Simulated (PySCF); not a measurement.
# Hg²⁺: the SCF solver's settings

Do solver options change the result for Hg²⁺, or only the number of cycles?

Method: each script names its method and basis; program: PySCF 2.14.0.

3 further runs of the same task are left out: 3 that didn't finish.

## 1. The atom

Hg²⁺: 1 atom, charge 2, spin multiplicity 1.

## 2. The base run

Input file input.py:

```python
from pyscf import gto, dft

mol = gto.M(
    atom='Hg 0 0 0',
    basis='sbkjc',
    ecp={'Hg': 'sbkjc'},
    charge=2,
    spin=0,
    verbose=4,
)
mf = dft.RKS(mol, xc='revtpss')
mf.kernel()
mf.mulliken_pop()
mf.dip_moment()
print('orbital energies (hartree):', mf.mo_energy[..., max(0, mol.nelec[1]-3):mol.nelec[0]+3].round(4))
```

Launch:

```bash
$ OMP_NUM_THREADS=1 python input.py
```

The log of this run is left out.

In short: E(SCF) = -152.546858 Eh, 8 cycles.

## 3. DIIS space 20

Run 1 changes DIIS space: default → 20.

Edit input.py of step 2 so:

```diff
@@ -11,2 +11,3 @@
 mf = dft.RKS(mol, xc='revtpss')
+mf.diis_space = 20
 mf.kernel()
```

Launch:

```bash
$ OMP_NUM_THREADS=1 python input.py
```

The program printed (excerpt; [...] marks lines left out):

```text
[lines on the frontier levels of each cycle are left out]
PySCF version 2.14.0

[INPUT] verbose = 4
[INPUT] num. atoms = 1
[INPUT] num. electrons = 18
[INPUT] charge = 2
[INPUT] spin (= nelec alpha-beta = 2S) = 0
[INPUT] symmetry False subgroup None
[INPUT] Mole.unit = angstrom
[INPUT] Symbol           X                Y                Z      unit          X                Y                Z       unit  Magmom
[INPUT]  1 Hg     0.000000000000   0.000000000000   0.000000000000 AA    0.000000000000   0.000000000000   0.000000000000 Bohr   0.0

nuclear repulsion = 0
number of shells = 11
number of NR pGTOs = 57
number of NR cGTOs = 31
basis = sbkjc
ecp = {'Hg': 'sbkjc'}

******** <class 'pyscf.dft.rks.RKS'> ********
method = RKS
initial guess = minao
damping factor = 0
level_shift factor = 0
DIIS = <class 'pyscf.scf.diis.CDIIS'>
diis_start_cycle = 1
diis_space = 20
diis_damp = 0
SCF conv_tol = 1e-09
SCF conv_tol_grad = None
SCF max_cycles = 50
direct_scf = True
direct_scf_tol = 1e-13
XC library pyscf.dft.libxc version 7.0.0
    S. Lehtola, C. Steigemann, M. J.T. Oliveira, and M. A.L. Marques.,  SoftwareX 7, 1–5 (2018)
XC functionals = revtpss
    J. P. Perdew, A. Ruzsinszky, G. I. Csonka, L. A. Constantin, and J. Sun.,  Phys. Rev. Lett. 103, 026403 (2009)
    J. P. Perdew, A. Ruzsinszky, G. I. Csonka, L. A. Constantin, and J. Sun.,  Phys. Rev. Lett. 106, 179902 (2011)
    J. P. Perdew, A. Ruzsinszky, G. I. Csonka, L. A. Constantin, and J. Sun.,  Phys. Rev. Lett. 103, 026403 (2009)
    J. P. Perdew, A. Ruzsinszky, G. I. Csonka, L. A. Constantin, and J. Sun.,  Phys. Rev. Lett. 106, 179902 (2011)
radial grids:
    Treutler-Ahlrichs [JCP 102, 346 (1995); DOI:10.1063/1.469408] (M4) radial grids

becke partition: Becke, JCP 88, 2547 (1988); DOI:10.1063/1.454033
pruning grids: <function nwchem_prune>
grids dens level: 3
symmetrized grids: False
atomic radii adjust function: <function treutler_atomic_radii_adjust>
small_rho_cutoff = 0
Set gradient conv threshold to 3.16228e-05
Initial guess from minao.
tot grids = 23744
init E= -153.225386272675

cycle= 1 E= -132.920632886032  delta_E= 20.3  |g|= 6.33  |ddm|= 7.11
cycle= 2 E= -148.716095564379  delta_E= -15.8  |g|= 5.17  |ddm|= 7.73
cycle= 3 E= -152.023668654905  delta_E= -3.31  |g|= 1.74  |ddm|= 3.16
cycle= 4 E= -152.533136538397  delta_E= -0.509  |g|= 0.312  |ddm|= 1.26
cycle= 5 E= -152.546715943813  delta_E= -0.0136  |g|= 0.0316  |ddm|= 0.146
cycle= 6 E= -152.546858172186  delta_E= -0.000142  |g|= 0.000815  |ddm|= 0.0171
cycle= 7 E= -152.546858284158  delta_E= -1.12e-07  |g|= 9.11e-06  |ddm|= 0.000575
cycle= 8 E= -152.546858284204  delta_E= -4.59e-11  |g|= 2.53e-06  |ddm|= 2.93e-05
Extra cycle  E= -152.546858284204  delta_E=    0  |g|= 2.22e-06  |ddm|= 2.53e-06
converged SCF energy = -152.546858284204
 ** Mulliken pop  **
pop of  0 Hg 5s           2.01956
pop of  0 Hg 6s          -0.03346
pop of  0 Hg 7s           0.00657
pop of  0 Hg 8s           0.00733
pop of  0 Hg 5px          1.98618
pop of  0 Hg 5py          1.98618
pop of  0 Hg 5pz          1.98618
pop of  0 Hg 6px          0.00324
pop of  0 Hg 6py          0.00324
pop of  0 Hg 6pz          0.00324
pop of  0 Hg 7px          0.00039
pop of  0 Hg 7py          0.00039
pop of  0 Hg 7pz          0.00039
pop of  0 Hg 8px          0.01019
pop of  0 Hg 8py          0.01019
pop of  0 Hg 8pz          0.01019
pop of  0 Hg 5dxy         1.41837
pop of  0 Hg 5dyz         1.41837
pop of  0 Hg 5dz^2        1.41837
pop of  0 Hg 5dxz         1.41837
pop of  0 Hg 5dx2-y2      1.41837
pop of  0 Hg 6dxy         0.50076
pop of  0 Hg 6dyz         0.50076
pop of  0 Hg 6dz^2        0.50076
pop of  0 Hg 6dxz         0.50076
pop of  0 Hg 6dx2-y2      0.50076
pop of  0 Hg 7dxy         0.08088
pop of  0 Hg 7dyz         0.08088
pop of  0 Hg 7dz^2        0.08088
pop of  0 Hg 7dxz         0.08088
pop of  0 Hg 7dx2-y2      0.08088
 ** Mulliken atomic charges  **
charge of    0Hg =      2.00000

WARN: System has nonzero charge 2; the dipole moment is origin-dependent.
Location of origin: [0. 0. 0.]

Dipole moment(X, Y, Z, Debye):  0.00000,  0.00000, -0.00000
orbital energies (hartree): [-1.0509 -1.0509 -1.0509 -0.8269 -0.5229 -0.5229]
```

Wall time 1.4 s (1 thread of Arm Neoverse V1, shared host).

This run: E(SCF) = -152.546858 Eh (no change), 8 cycles.

## 4. Smearing width 0.001 hartree

Run 2 changes smearing width: none → 0.001 hartree.

Edit input.py of step 2 so:

```diff
@@ -1,2 +1,2 @@
-from pyscf import gto, dft
+from pyscf import gto, dft, scf
 
@@ -11,2 +11,3 @@
 mf = dft.RKS(mol, xc='revtpss')
+mf = scf.addons.smearing_(mf, sigma=0.001, method='fermi')
 mf.kernel()
```

Launch:

```bash
$ OMP_NUM_THREADS=1 python input.py
```

The program printed:

```text
[... 19 set-up lines left out, the same as in an earlier log ...]
******** <class 'pyscf.scf.smearing.SmearingRKS'> ********
method = SmearingRKS
[... 5 set-up lines left out, the same as in an earlier log ...]
diis_space = 8
[... 25 set-up lines left out, the same as in an earlier log ...]
init E= -153.225386272675
    sigma = 0.001  Optimized mu = 0.249677332985  entropy = 5.00402423538
    Total E(T) = -132.926932267415  Free energy = -132.93193629165  E0 = -132.929434279532
cycle= 1 E= -132.926932267415  delta_E= 20.3  |g|= 6.09  |ddm|= 6.97
    sigma = 0.001  Optimized mu = -3.55653024128  entropy = -0
    Total E(T) = -148.718075785941  Free energy = -148.718075785941  E0 = -148.718075785941
cycle= 2 E= -148.718075785941  delta_E= -15.8  |g|= 4.17  |ddm|=  7.6
    sigma = 0.001  Optimized mu = -2.14908314194  entropy = -0
    Total E(T) = -151.794070524958  Free energy = -151.794070524958  E0 = -151.794070524958
cycle= 3 E= -151.794070524958  delta_E= -3.08  |g|=  1.6  |ddm|= 2.86
    sigma = 0.001  Optimized mu = -0.985499261337  entropy = -0
    Total E(T) = -152.545932954402  Free energy = -152.545932954402  E0 = -152.545932954402
cycle= 4 E= -152.545932954402  delta_E= -0.752  |g|= 0.0654  |ddm|= 1.43
    sigma = 0.001  Optimized mu = -0.944078279128  entropy = -0
    Total E(T) = -152.546827534407  Free energy = -152.546827534407  E0 = -152.546827534407
cycle= 5 E= -152.546827534407  delta_E= -0.000895  |g|= 0.0088  |ddm|= 0.0529
    sigma = 0.001  Optimized mu = -0.949184264898  entropy = -0
    Total E(T) = -152.546857514654  Free energy = -152.546857514654  E0 = -152.546857514654
cycle= 6 E= -152.546857514654  delta_E= -3e-05  |g|= 0.00137  |ddm|= 0.00657
    sigma = 0.001  Optimized mu = -0.950119494908  entropy = -0
    Total E(T) = -152.546858284205  Free energy = -152.546858284205  E0 = -152.546858284205
cycle= 7 E= -152.546858284205  delta_E= -7.7e-07  |g|= 2.65e-07  |ddm|= 0.00122
    sigma = 0.001  Optimized mu = -0.950119421282  entropy = -0
    Total E(T) = -152.546858284205  Free energy = -152.546858284205  E0 = -152.546858284205
cycle= 8 E= -152.546858284205  delta_E= -4.26e-13  |g|= 8.66e-09  |ddm|= 4.05e-07
    sigma = 0.001  Optimized mu = -0.950119421828  entropy = -0
    Total E(T) = -152.546858284205  Free energy = -152.546858284205  E0 = -152.546858284205
Extra cycle  E= -152.546858284205  delta_E= 3.41e-13  |g|= 1.19e-09  |ddm|= 6.74e-09
converged SCF energy = -152.546858284205
 ** Mulliken pop  **
pop of  0 Hg 5s           2.01956
pop of  0 Hg 6s          -0.03346
pop of  0 Hg 7s           0.00657
pop of  0 Hg 8s           0.00733
pop of  0 Hg 5px          1.98618
pop of  0 Hg 5py          1.98618
pop of  0 Hg 5pz          1.98618
pop of  0 Hg 6px          0.00324
pop of  0 Hg 6py          0.00324
pop of  0 Hg 6pz          0.00324
pop of  0 Hg 7px          0.00039
pop of  0 Hg 7py          0.00039
pop of  0 Hg 7pz          0.00039
pop of  0 Hg 8px          0.01019
pop of  0 Hg 8py          0.01019
pop of  0 Hg 8pz          0.01019
pop of  0 Hg 5dxy         1.41837
pop of  0 Hg 5dyz         1.41837
pop of  0 Hg 5dz^2        1.41837
pop of  0 Hg 5dxz         1.41837
pop of  0 Hg 5dx2-y2      1.41837
pop of  0 Hg 6dxy         0.50076
pop of  0 Hg 6dyz         0.50076
pop of  0 Hg 6dz^2        0.50076
pop of  0 Hg 6dxz         0.50076
pop of  0 Hg 6dx2-y2      0.50076
pop of  0 Hg 7dxy         0.08088
pop of  0 Hg 7dyz         0.08088
pop of  0 Hg 7dz^2        0.08088
pop of  0 Hg 7dxz         0.08088
pop of  0 Hg 7dx2-y2      0.08088
 ** Mulliken atomic charges  **
charge of    0Hg =      2.00000

WARN: System has nonzero charge 2; the dipole moment is origin-dependent.
Location of origin: [0. 0. 0.]

Dipole moment(X, Y, Z, Debye):  0.00000, -0.00000, -0.00000
orbital energies (hartree): [-1.0509 -1.0509 -1.0509 -0.8269 -0.5229 -0.5229]
```

Wall time 1.4 s (1 thread of Arm Neoverse V1, shared host).

Result: E(SCF) = -152.546858 Eh (no change), 8 cycles.

The energy is that at the smeared occupations, without the entropy term.

## 5. Second-order solver on

Run 3 changes second-order solver: off → on.

Edit input.py of step 2 so:

```diff
@@ -11,2 +11,3 @@
 mf = dft.RKS(mol, xc='revtpss')
+mf = mf.newton()
 mf.kernel()
```

Launch:

```bash
$ OMP_NUM_THREADS=1 python input.py
```

The program printed:

```text
[... 19 set-up lines left out, the same as in an earlier log ...]
******** <class 'pyscf.soscf.newton_ah.SecondOrderRKS'> ********
method = SecondOrderRKS
[... 28 set-up lines left out, the same as in an earlier log ...]
******** <class 'pyscf.dft.rks.RKS'> Newton solver flags ********
SCF tol = 1e-09
conv_tol_grad = None
max. SCF cycles = 50
[... 2 set-up lines left out, the same as in an earlier log ...]
max_cycle_inner = 12
max_stepsize = 0.05
ah_start_tol = 1e+09
ah_level_shift = 0
ah_conv_tol = 1e-12
ah_lindep = 1e-14
ah_start_cycle = 1
ah_max_cycle = 40
ah_grad_trust_region = 2.5
kf_interval = 4
kf_trust_region = 5
canonicalization = True
Set conv_tol_grad to 3.16228e-05
[... 3 set-up lines left out, the same as in an earlier log ...]
WARN: HOMO 0.251063627346576 == LUMO 0.251063627346577
[... 1 set-up line left out, the same as in an earlier log ...]
Initial guess E= -132.920632886032  |g|= 6.33357
macro= 0  E= -141.884656211978  delta_E= -8.96402  |g|= 3.47712  3 KF 15 JK
macro= 1  E= -146.095312681003  delta_E= -4.21066  |g|= 1.87541  3 KF 15 JK
macro= 2  E= -147.67148137339  delta_E= -1.57617  |g|= 1.24377  3 KF 15 JK
macro= 3  E= -151.629217032989  delta_E= -3.95774  |g|= 1.37312  3 KF 15 JK
macro= 4  E= -152.521124641741  delta_E= -0.891908  |g|= 0.32049  4 KF 17 JK
macro= 5  E= -152.546832931021  delta_E= -0.0257083  |g|= 0.057422  3 KF 10 JK
macro= 6  E= -152.546858284182  delta_E= -2.53532e-05  |g|= 3.15829e-05  3 KF 12 JK
macro= 7  E= -152.546858284182  delta_E= 0  |g|= 8.28326e-06  1 KF 2 JK
Canonicalize SCF orbitals
macro X = 8  E=-152.546858284182  |g|= 8.28326e-06  total 24 KF 110 JK
converged SCF energy = -152.546858284182
 ** Mulliken pop  **
pop of  0 Hg 5s           2.01956
pop of  0 Hg 6s          -0.03346
pop of  0 Hg 7s           0.00657
pop of  0 Hg 8s           0.00733
pop of  0 Hg 5px          1.98618
pop of  0 Hg 5py          1.98618
pop of  0 Hg 5pz          1.98618
pop of  0 Hg 6px          0.00324
pop of  0 Hg 6py          0.00324
pop of  0 Hg 6pz          0.00324
pop of  0 Hg 7px          0.00039
pop of  0 Hg 7py          0.00039
pop of  0 Hg 7pz          0.00039
pop of  0 Hg 8px          0.01019
pop of  0 Hg 8py          0.01019
pop of  0 Hg 8pz          0.01019
pop of  0 Hg 5dxy         1.41837
pop of  0 Hg 5dyz         1.41837
pop of  0 Hg 5dz^2        1.41837
pop of  0 Hg 5dxz         1.41837
pop of  0 Hg 5dx2-y2      1.41837
pop of  0 Hg 6dxy         0.50076
pop of  0 Hg 6dyz         0.50076
pop of  0 Hg 6dz^2        0.50076
pop of  0 Hg 6dxz         0.50076
pop of  0 Hg 6dx2-y2      0.50076
pop of  0 Hg 7dxy         0.08088
pop of  0 Hg 7dyz         0.08088
pop of  0 Hg 7dz^2        0.08088
pop of  0 Hg 7dxz         0.08088
pop of  0 Hg 7dx2-y2      0.08087
 ** Mulliken atomic charges  **
charge of    0Hg =      2.00000

WARN: System has nonzero charge 2; the dipole moment is origin-dependent.
Location of origin: [0. 0. 0.]

Dipole moment(X, Y, Z, Debye):  0.00001, -0.00001, -0.00001
orbital energies (hartree): [-1.0509 -1.0509 -1.0509 -0.8269 -0.5229 -0.5229]
```

Run time: 7.5 s. Hardware: 1 thread of Arm Neoverse V1, shared host; peak memory 0.17 GiB.

This run: E(SCF) = -152.546858 Eh (no change), 8 macro-iterations.

(Part 1 of 2 ends here.)
